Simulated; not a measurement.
# ZrH2Br: one candidate of a structure search, part 3 of 3

Where does this trial cell of ZrH2Br go when cell and atoms are let free?

DFT PBE, scalar-relativistic, plane waves, PAW. Earlier steps stand in the parts before.

### Step 6. Changed: pseudopotentials.kind paw, pseudopotentials.source jth, ecutwfc left out

File input.yaml:

```yaml
crystal:
  lattice:
    - [3.3618484225, 0.0, 0.0]
    - [-1.6809242112, 2.9114461375, 0.0]
    - [0.0, 0.0, 10.3719586923]
  atoms:
    - { symbol: Zr, position: [0.3333333333, 0.6666666667, 0.75] }
    - { symbol: Zr, position: [0.6666666667, 0.3333333333, 0.25] }
    - { symbol: H, position: [0.3333333333, 0.6666666667, 0.1661236239] }
    - { symbol: H, position: [0.6666666667, 0.3333333333, 0.6661236239] }
    - { symbol: H, position: [0.6666666667, 0.3333333333, 0.8338763761] }
    - { symbol: H, position: [0.3333333333, 0.6666666667, 0.3338763761] }
    - { symbol: Br, position: [0.0, 0.0, 0.5] }
    - { symbol: Br, position: [0.0, 0.0, 0.0] }
kpoints:
  mp_grid: { grid: [12, 12, 4] }
hamiltonian:
  xc: pbe
  pseudopotentials: { kind: paw, source: jth }
scf:
  occupations: { method: gaussian, width: 0.1 }
output:
  forces: true
  eigenvalues: true
  stress: true
relax:
  adjacent_minimum: "off"
  f_tol: 0.01
  max_steps: 80
  cell: { stress_tol: 0.05 }
```

On the command line:

```bash
$ dft run input.yaml --threads 1 --pin off --max-ram 2560MiB --backend cpu --events-out ev --progress --plain --runs-dir out
```

Log, shortened:

```text
Warning: <dir> the checks of this Zr dataset prove no rule for summing its radial tables, as where they were carried onto another mesh than they were made on, and Gregory's rule is taken, under which a leading mesh point left out moves its sums only by what lay on the interval it spanned. [...]
Warning: <dir> the checks of this H dataset prove no rule for summing its radial tables, as where they were carried onto another mesh than they were made on, and Gregory's rule is taken, under which a leading mesh point left out moves its sums only by what lay on the interval it spanned. [...]
Warning: <dir> the checks of this Br dataset prove no rule for summing its radial tables, as where they were carried onto another mesh than they were made on, and Gregory's rule is taken, under which a leading mesh point left out moves its sums only by what lay on the interval it spanned. [...]
Warning: RAYON_NUM_THREADS=1 ignored (pool sized by the plan → 1); use --threads N
[...]
  F+E_penalty+E_count = -13985.56358395 eV   max|allowed force component| = 5.520e-4 eV/Å   (the final SCF, on the basis selected at the relaxed cell)
  cell:  # Å, volume = 101.3462 Å³
    - [3.363460074599748, -2.888131558893979e-11, 0.0]
    - [-1.681730037274862, 2.9128418692325253, 0.0]
    - [0.0, 0.0, 10.344377554662277]
  atoms:
    - { symbol: Zr, position: [0.33333333333333337, 0.6666666666666667, 0.75] }
    - { symbol: Zr, position: [0.6666666666666667, 0.33333333333333337, 0.25] }
    - { symbol: H, position: [0.33333333333333337, 0.6666666666666667, 0.16663993113060385] }
    - { symbol: H, position: [0.6666666666666667, 0.33333333333333337, 0.6666399311306039] }
    - { symbol: H, position: [0.6666666666666667, 0.33333333333333337, 0.833360068869396] }
    - { symbol: H, position: [0.33333333333333337, 0.6666666666666667, 0.3333600688693961] }
    - { symbol: Br, position: [-6.4279584443840314e-37, 3.488393984048117e-36, 0.5] }
    - { symbol: Br, position: [-4.705294748571735e-37, 3.832926723215701e-36, 0.0] }
```

It took 74 s on 1 thread of Intel Xeon 6975P-C (Granite Rapids), shared host; peak memory 0.94 GiB.

```
    run     ending   energy change  pressure (GPa)  gap (eV)  force (eV/Å)  cycles  time
 step 5  converged               -             0.0      0.00          0.00       -  26 s
variant  converged  not comparable             0.0      0.00          0.00       -  74 s
```

After a change of potentials the difference of the totals has no physical meaning; the final volume goes from 101.42 to 101.35 Å³. The cutoff changed too. Cost: 74 s against 26 s.

### Step 7. Summary of results

What follows sums up all 3 parts. Changes of volume or cell count from the first structure of part 1.

| quantity | value |
| --- | --- |
| symmetry at the end (tolerance 0.05 Å) | space group P6_3/mmc (No. 194) |
| conventional cell | a = 3.364 Å, b = 3.364 Å, c = 10.348 Å, α = 90.00°, β = 90.00°, γ = 120.00° |
| volume | 12.68 Å³/atom |
| energy over the elements (uncorrected; H, N, O, F and Cl as molecules) | -0.16 eV/atom |
| gap on the mesh | none (metal) |

In words: The space group P6_3/mmc (No. 194) is kept, and the volume per atom shrinks by 6.1 % from the first guess. A negative formation energy is needed for stability but isn't enough; other structures and compounds were not set against it here. No finished test with a distortion of lower symmetry is shown, so the end may be a saddle point. Other magnetic orders were not searched.
